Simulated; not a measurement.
# NiWO4: the cost of one run


4 further runs of the same task are left out: 4 set aside as unsound or not needed.

## (1) The starting structure

The structure is monoclinic, space group P2/c (No. 13). The conventional cell has a = 4.599 Å, b = 5.661 Å, c = 4.907 Å, α = 90.00°, β = 90.03°, γ = 90.00°. Ni (site symmetry 2) has 6 O at 1.99 to 2.07 Å as nearest neighbours. Around W (site symmetry 2) lie 6 O at 1.80 to 2.11 Å. Around O (site symmetry 1) lie 2 W at 1.96 to 2.11 Å and 1 Ni at 1.99 Å. Around O (site symmetry 1) lie 1 W at 1.80 Å and 2 Ni at 2.06 to 2.07 Å.

Coordinates:

```
Ni W O
1.0
     4.59920    0.00000    0.00000
     0.00000    5.66060    0.00000
    -0.00257    0.00000    4.90680
Ni W O
2 2 8
Direct
  0.50000 0.66160 0.25000
  0.50000 0.33840 0.75000
  0.00000 0.17860 0.25000
  0.00000 0.82140 0.75000
  0.22410 0.11050 0.92040
  0.77590 0.11050 0.57960
  0.77590 0.88950 0.07960
  0.22410 0.88950 0.42040
  0.26440 0.37720 0.39530
  0.73560 0.37720 0.10470
  0.73560 0.62280 0.60470
  0.26440 0.62280 0.89530
```

The moments start at Ni 2.00 μB.

## (2) First run, at the start cell

The input, input.yaml:

```yaml
crystal:
  lattice:
    - [4.5992, 0.0, 0.0]
    - [0.0, 5.6606, 0.0]
    - [-0.0025691944, 0.0, 4.9067993274]
  atoms:
    - { symbol: Ni, position: [0.5, 0.6616, 0.25], spin: 2.0 }
    - { symbol: Ni, position: [0.5, 0.3384, 0.75], spin: 2.0 }
    - { symbol: W, position: [0.0, 0.1786, 0.25] }
    - { symbol: W, position: [0.0, 0.8214, 0.75] }
    - { symbol: O, position: [0.2241, 0.1105, 0.9204] }
    - { symbol: O, position: [0.7759, 0.1105, 0.5796] }
    - { symbol: O, position: [0.7759, 0.8895, 0.0796] }
    - { symbol: O, position: [0.2241, 0.8895, 0.4204] }
    - { symbol: O, position: [0.2644, 0.3772, 0.3953] }
    - { symbol: O, position: [0.7356, 0.3772, 0.1047] }
    - { symbol: O, position: [0.7356, 0.6228, 0.6047] }
    - { symbol: O, position: [0.2644, 0.6228, 0.8953] }
basis:
  ecutwfc: 420
  ecutrho_ratio: 4
kpoints:
  mp_grid: { grid: [4, 4, 4] }
hamiltonian:
  xc: pbe
scf:
  occupations: { method: gaussian, width: 0.05 }
output:
  forces: true
  stress: true
  eigenvalues: true
  populations: true
magnetization:
  spin_polarized: true
relax:
  f_tol: 0.03
  max_steps: 60
  cell: { stress_tol: 0.3 }
```

On the command line:

```sh
> dft run input.yaml --threads 8 --pin off --max-ram 22528MiB --backend cpu --events-out ev --progress --plain --runs-dir out
```

What time and memory should one allow on 8 threads of Intel Xeon at 2.70GHz, shared host?

About 84 s, with a peak of 1.1 GiB.
